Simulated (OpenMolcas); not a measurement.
# Ir⁶⁺ among point charges: CASSCF and CASPT2 levels and susceptibility

How does a field of 5 point charges split the states of Ir⁶⁺, and what χT follows?

Program: OpenMolcas 26.06. Level of theory: state-averaged CASSCF and CASPT2, spin-orbit coupling by RASSI with atomic mean-field integrals. These are calculated values, not measurements, unless marked.

## (1) The atom as given

- Species: Ir⁶⁺ (iridium, Z = 77, 71 electrons)
- Basis: ANO-RCC-VDZP [7s6p4d2f], 59 functions
- Scalar Hamiltonian: DKH2, point nucleus
- Inactive shells: 1s 2s 2p 3s 3p 3d 4s 4p 4d 4f 5s 5p
- Active space: 3 electrons in 5 orbitals (5d)
- Some configurations of this space: 5d³
- Orbitals: optimised for each spin and parity, averaged over all roots

Outer shells as boxes (Hund's rule):

5d3
```
5d [↑ ][↑ ][↑ ][  ][  ]
```

The ion sits among 5 point charges of -2 e arranged as a trigonal bipyramid (D3h), 2.16 Å from the ion, with the axial distance 2.484 Å.

Each step is its own input file, run in one work folder so that later steps find the files of earlier ones. Labels, J, g values, rates, χT and fits are worked out afterwards by a script from the matrices that RASSI stores.

## (2) Basis and integrals

The input, a.inp:

```
&GATEWAY
Coord
1

Ir 0.0 0.0 0.0
Basis=ANO-RCC-VDZP
Group=NoSym
NoMove
AngMom=0.0 0.0 0.0
AMFI
XField
5 Angstrom 0
2.160000 0.000000 0.000000 -2.000000
-1.080000 1.870615 0.000000 -2.000000
-1.080000 -1.870615 0.000000 -2.000000
0.000000 0.000000 2.484000 -2.000000
0.000000 0.000000 -2.484000 -2.000000
&SEWARD
```

Standard output:

```text
Basis set label: IR.ANO-RCC...7S6P4D2F.

      Electronic valence basis set:
      ------------------
      Associated Effective Charge  77.000000 au
      Associated Actual Charge     77.000000 au
      Nuclear Model: Point charge

      Shell  nPrim  nBasis  Cartesian Spherical Contaminant
         s      24       7        X
         p      21       6        X
         d      15       4                 X
         f      11       2                 X
                  Relativistic Douglas-Kroll-Hess integrals:
                    - DKH order of Hamiltonian: 2
                    - DKH order of Properties : 0
                  Atomic mean-field integrals
```

## (3) Reference wave functions, quartets, 10 roots

The input, a.inp:

```
&RASSCF
FileOrb=start.orb
Symmetry=1
Spin=4
nActEl=3 0 0
Inactive=34
Ras2=5
CIRoot=10 10 1
SDav=10
CIMx=300
Iter=120 100
PrWF=0.3
OrbListing=Nothing
MaxOrb=0
>>> COPY $Project.JobIph JOB001
```

start.orb holds the contracted functions of the basis, ordered by shell, or the orbitals of the step before.

Standard output (excerpt; [...] marks lines left out):

```text
[...]
      Number of active orbitals                  5
[...]
      Spin quantum number                      1.5
[...]
      Active orbitals                            5
[...]
      Number of CSFs                            10
      Number of root(s) required                10
[...]
      Convergence after  7 iterations
[...]
      Natural orbitals and occupation numbers for root  1
      sym 1:   1.000000   1.000000  -0.000000   1.000000   0.000000
      Natural orbitals and occupation numbers for root  2
      sym 1:   0.000000   1.000000   0.000000   1.000000   1.000000
      Natural orbitals and occupation numbers for root  3
      sym 1:   0.702012   0.297988   1.000000   0.702012   0.297988
::    RASSCF root number  1 Total energy: -17816.44459193
::    RASSCF root number  2 Total energy: -17816.44459193
::    RASSCF root number  3 Total energy: -17816.43313052
[...]
::    RASSCF root number  7 Total energy: -17816.42765888
::    RASSCF root number  8 Total energy: -17816.37195879
::    RASSCF root number  9 Total energy: -17816.36704264
::    RASSCF root number 10 Total energy: -17816.36704264
```

## (4) Reference wave functions, doublets, 40 roots

The input, a.inp:

```
&RASSCF
FileOrb=start.orb
Symmetry=1
Spin=2
nActEl=3 0 0
Inactive=34
Ras2=5
CIRoot=40 40 1
SDav=40
CIMx=300
Iter=120 100
PrWF=0.3
OrbListing=Nothing
MaxOrb=0
>>> COPY $Project.JobIph JOB002
```

Standard output (excerpt; [...] marks lines left out):

```text
[...]
      Number of active orbitals                  5
[...]
      Spin quantum number                      0.5
[...]
      Active orbitals                            5
[...]
      Number of CSFs                            40
      Number of root(s) required                40
[...]
      Convergence after  7 iterations
[...]
      Natural orbitals and occupation numbers for root  1
      sym 1:   1.172567   0.807400   0.195793   0.432859   0.391381
      Natural orbitals and occupation numbers for root  2
      sym 1:   1.172567   0.807400   0.195621   0.392382   0.432030
      Natural orbitals and occupation numbers for root  3
      sym 1:   0.877674   0.877674   0.386485   0.429084   0.429083
::    RASSCF root number  1 Total energy: -17816.36730937
::    RASSCF root number  2 Total energy: -17816.36730937
::    RASSCF root number  3 Total energy: -17816.36714144
[...]
::    RASSCF root number 27 Total energy: -17816.32646933
::    RASSCF root number 28 Total energy: -17816.32646933
::    RASSCF root number 29 Total energy: -17816.27645123
::    RASSCF root number 30 Total energy: -17816.27645123
```

## (5) State interaction with spin-orbit coupling

The input, a.inp:

```
&RASSI
NrOfJobIphs=2 10 40
1 2 3 4 5 6 7 8 9 10
1 2 3 4 5 6 7 8 9 10 11 12 13 14 15 16 17 18 19 20 21 22 23 24 25 26 27
28 29 30 31 32 33 34 35 36 37 38 39 40
IphNames
JOB001
JOB002
EJob
SpinOrbit
DIPRint=1.0
SOCoupling=1000.0
Subsets=2
Property=9
'ANGMOM' 1 'ANGMOM' 2 'ANGMOM' 3 'MLTPL  1' 1 'MLTPL  1' 2 'MLTPL  1' 3
'AMFI' 1 'AMFI' 2 'AMFI' 3
SOProperty=3
'ANGMOM' 1 'ANGMOM' 2 'ANGMOM' 3
```

Standard output:

```text
SPIN-FREE ENERGIES:
  (Shifted by EMIN (a.u.) =     -17816.4445919294)

 SF State       Relative EMIN(au)   Rel lowest level(eV)    D:o, cm**(-1)      L_eff

     1             0.0000000000        0.0000000000              0.0000         3.0
     2             0.0000000019        0.0000000529              0.0004         3.0
     3             0.0114614105        0.3118808689           2515.4889         3.0
     4             0.0114614112        0.3118808875           2515.4890         3.0
     5             0.0117142798        0.3187617919           2570.9872         3.0
     6             0.0117401852        0.3194667132           2576.6728         3.0
     7             0.0169330495        0.4607717499           3716.3748         3.0
     8             0.0726331386        1.9764483879          15941.1313         1.1
    11             0.0772825613        2.1029656270          16961.5617         4.0
    12             0.0772825613        2.1029656270          16961.5617         4.0
    13             0.0774504856        2.1075350786          16998.4168         3.9
     9             0.0775492900        2.1102236830          17020.1018         1.0
    10             0.0775492913        2.1102237191          17020.1021         1.0
    14             0.0778254453        2.1177382524          17080.7109         4.1
    15             0.0778254453        2.1177382524          17080.7109         4.1
    16             0.0793297709        2.1586730375          17410.8722         4.0
    17             0.0793297723        2.1586730744          17410.8725         4.0
    18             0.0845751129        2.3014060645          18562.0917         4.0
    19             0.0846690151        2.3039612735          18582.7009         4.0
    20             0.0949536356        2.5838200544          20839.9142         4.3
    21             0.0976731403        2.6578215455          21436.7765         4.0
    22             0.0976731403        2.6578215455          21436.7765         4.0
    23             0.1000455911        2.7223792213          21957.4692         4.5
    24             0.1000455920        2.7223792465          21957.4694         4.5
    25             0.1061499769        2.8884880228          23297.2271         5.0
    26             0.1061499769        2.8884880228          23297.2271         5.0
    27             0.1064689325        2.8971672443          23367.2297         5.0
    28             0.1065237653        2.8986593220          23379.2641         5.0
    29             0.1068171518        2.9066427761          23443.6550         2.8
    30             0.1068171518        2.9066427761          23443.6550         2.8
    31             0.1069427227        2.9100597326          23471.2146         2.6
    32             0.1127530953        3.0681680275          24746.4440         4.9
    33             0.1127530953        3.0681680275          24746.4440         4.9
    34             0.1148418691        3.1250064584          25204.8769         2.2
    35             0.1148418697        3.1250064732          25204.8770         2.2
    36             0.1180915892        3.2134358474          25918.1080         2.1
    37             0.1181225951        3.2142795597          25924.9130         3.0
    38             0.1181225961        3.2142795864          25924.9132         3.0
    39             0.1681407035        4.5753416269          36902.6189         3.0
    40             0.1681407035        4.5753416269          36902.6189         3.0
Eigenvalues of complex Hamiltonian:
   -----------------------------------
  (Shifted by EMIN (a.u.) =     -17816.4445919294)

 SO State       Relative EMIN(au)   Rel lowest level(eV)    D:o, cm**(-1)     J-value

     1            -0.0674335778        0.0000000000              0.0000         0.9
     2            -0.0674335778        0.0000000000              0.0000         0.9
     3            -0.0658888058        0.0420353873            339.0383         1.5
     4            -0.0658888058        0.0420353873            339.0383         1.5
     5            -0.0322532243        0.9573061878           7721.1951         1.2
     6            -0.0322532243        0.9573061878           7721.1951         1.2
     7            -0.0308582460        0.9952654813           8027.3575         2.5
     8            -0.0308582460        0.9952654813           8027.3575         2.5
     9            -0.0276214060        1.0833443848           8737.7617         2.1
    10            -0.0276214060        1.0833443848           8737.7617         2.1
    11            -0.0030717783        1.7513737859          14125.7822         1.5
    12            -0.0030717783        1.7513737859          14125.7822         1.5
    13            -0.0015530795        1.7926996847          14459.0981         3.1
    14            -0.0015530795        1.7926996847          14459.0981         3.1
    15            -0.0011584690        1.8034375836          14545.7051         3.5
    16            -0.0011584690        1.8034375836          14545.7051         3.5
    17            -0.0001210766        1.8316664711          14773.3864         2.6
    18            -0.0001210766        1.8316664711          14773.3864         2.6
    19             0.0138513233        2.2118748389          17839.9737         3.3
    20             0.0138513233        2.2118748389          17839.9737         3.3
    21             0.0144499588        2.2281645431          17971.3590         3.0
    22             0.0144499588        2.2281645431          17971.3590         3.0
    23             0.0156098617        2.2597271067          18225.9283         3.8
    24             0.0156098617        2.2597271067          18225.9283         3.8
    25             0.0181496171        2.3288373740          18783.3402         3.7
    26             0.0181496171        2.3288373740          18783.3402         3.7
    27             0.0201900470        2.3843602996          19231.1628         1.7
    28             0.0201900470        2.3843602996          19231.1628         1.7
    29             0.0233611563        2.4706505804          19927.1408         2.7
    30             0.0233611563        2.4706505804          19927.1408         2.7
    31             0.0241448363        2.4919755990          20099.1387         2.7
    32             0.0241448363        2.4919755990          20099.1387         2.7
    33             0.0337095094        2.7522436124          22198.3418         0.8
    34             0.0337095094        2.7522436124          22198.3418         0.8
    35             0.0624015814        3.5329946660          28495.5237         2.1
    36             0.0624015814        3.5329946660          28495.5237         2.1
    37             0.0630710863        3.5512128211          28642.4630         3.5
    38             0.0630710863        3.5512128211          28642.4630         3.5
    39             0.0645936840        3.5926448165          28976.6346         3.5
    40             0.0645936840        3.5926448165          28976.6346         3.5
    41             0.0680931406        3.6878698804          29744.6766         3.0
Weights of the five most important spin-orbit-free states for each spin-orbit state.

 SO State  Total energy (au)           Spin-free states, spin, and weights
 -------------------------------------------------------------------------------------------------------
    1        -0.067434       5 1.5  0.2026    6 1.5  0.2024    1 1.5  0.1521    2 1.5  0.1521    3 1.5  0.0461
    2        -0.067434       5 1.5  0.2026    6 1.5  0.2024    1 1.5  0.1521    2 1.5  0.1521    3 1.5  0.0461
    3        -0.065889       1 1.5  0.1848    2 1.5  0.1848    4 1.5  0.1651    3 1.5  0.1651    7 1.5  0.1372
    4        -0.065889       1 1.5  0.1848    2 1.5  0.1848    4 1.5  0.1651    3 1.5  0.1651    7 1.5  0.1372
    5        -0.032253       1 1.5  0.2230    2 1.5  0.2230    5 1.5  0.2026    6 1.5  0.2024    3 1.5  0.0480
    6        -0.032253       1 1.5  0.2230    2 1.5  0.2230    5 1.5  0.2026    6 1.5  0.2024    3 1.5  0.0480
    7        -0.030858       4 1.5  0.1946    3 1.5  0.1946    7 1.5  0.1886    1 1.5  0.1811    2 1.5  0.1811
    8        -0.030858       4 1.5  0.1946    3 1.5  0.1946    7 1.5  0.1886    1 1.5  0.1811    2 1.5  0.1811
    9        -0.027621       5 1.5  0.1924    6 1.5  0.1922    7 1.5  0.1694    3 1.5  0.1491    4 1.5  0.1491
   10        -0.027621       5 1.5  0.1924    6 1.5  0.1922    7 1.5  0.1694    3 1.5  0.1491    4 1.5  0.1491
   11        -0.003072       2 1.5  0.2192    1 1.5  0.2192    6 1.5  0.2132    5 1.5  0.2131   15 0.5  0.0398
   12        -0.003072       2 1.5  0.2192    1 1.5  0.2192    6 1.5  0.2132    5 1.5  0.2131   15 0.5  0.0398
```

These steps took 11 s in all on 1 thread, shared host.

States without spin-orbit coupling:

```tsv
state	degeneracy	E (cm-1)	free-ion L (%)
4E	2	0	F (100)
4E	2	2515	F (100)
4A1	1	2571	F (100)
4A2	1	2577	F (100)
4A2	1	3716	F (97)
4A2	1	15941	P (97)
2E	2	16962	G (84)
2A1	1	16998	G (95)
4E	2	17020	P (100)
2E	2	17081	G (88)
2E	2	17411	G (90)
2A2	1	18562	G (100)
2A1	1	18583	G (100)
2A2	1	20840	H (73)
2E	2	21437	H (55)
2E	2	21957	H (76)
2E	2	23297	H (100)
2A1	1	23367	H (100)
2A2	1	23379	H (100)
2E	2	23444	P (69)
2A2	1	23471	P (71)
2E	2	24746	H (88)
2E	2	25205	D (93)
2A1	1	25918	D (95)
```

With spin-orbit coupling:

```tsv
E (cm-1)	Degeneracy	Label	2S+1	g
0.0	2	E3/2	4	0.00 0.00 1.59
339.0	2	E1/2	4	0.08 1.13 1.13
7721	2	E1/2	4	0.00 0.00 5.38
8027	2	E1/2	4	1.31 3.36 3.36
8738	2	E3/2	4	0.00 0.00 2.58
14126	2	E1/2	4	0.00 0.00 8.70
14459	2	E3/2	4	0.00 0.00 3.62
14546	2	E1/2	4	1.25 4.86 4.86
14773	2	E1/2	4	0.00 0.00 5.53
17840	2	E3/2	4	0.00 0.00 3.79
17971	2	E1/2	4	0.06 0.06 8.23
18226	2	E1/2	4	0.06 0.06 6.35
18783	2	E1/2	4	1.30 3.24 3.24
19231	2	E3/2	4	0.00 0.00 10.96
19927	2	E1/2	4	0.03 0.03 1.45
20099	2	E3/2	4	0.00 0.00 4.29
22198	2	E1/2	4	2.11 2.14 2.14
28496	2	E1/2	2	0.00 0.00 6.62
28642	2	E1/2	2	1.22 3.16 3.16
28977	2	E3/2	2	0.00 0.00 3.50
29745	2	E1/2	2	0.02 0.02 5.44
30085	2	E1/2	2	0.02 0.02 4.72
30089	2	E3/2	2	0.00 0.00 2.85
30260	2	E1/2	2	1.02 4.53 4.53
```

The table of states holds 24 of 33 computed; the rest, higher up, is left out. Labels of spin-orbit levels are those of the rotation subgroup (D3 for D3h). Principal g values are given for doublets only; a zero marks a field direction without first-order Zeeman splitting.

Powder χT (cm³ K/mol): 0.08 at 2 K, 0.08 at 5 K, 0.08 at 10 K, 0.08 at 20 K, 0.09 at 50 K, 0.09 at 100 K, 0.10 at 150 K, 0.11 at 200 K, 0.11 at 250 K, 0.12 at 300 K.

Orbitals of the lowest block (energies include the constant potential of the surroundings):

```tsv
shell	space	energy (hartree)	mean occupation	⟨r²⟩ (bohr²)
1s	inactive	-2806.9920	2.000	0.000388
2s	inactive	-497.4480	2.000	0.00633
2p	inactive	-434.3161	6.000	0.00529
3s	inactive	-119.3402	2.000	0.0413
3p	inactive	-100.4355	6.000	0.0421
3d	inactive	-78.6164	10.000	0.0352
4s	inactive	-27.3051	2.000	0.203
4p	inactive	-20.9582	6.000	0.229
4d	inactive	-12.8049	10.000	0.264
4f	inactive	-3.7424	14.000	0.337
5s	inactive	-4.8481	2.000	1.08
5p	inactive	-3.0116	6.000	1.35
5d	RAS2		3.000	2.20
```

(Part 1 of 2 ends here.)
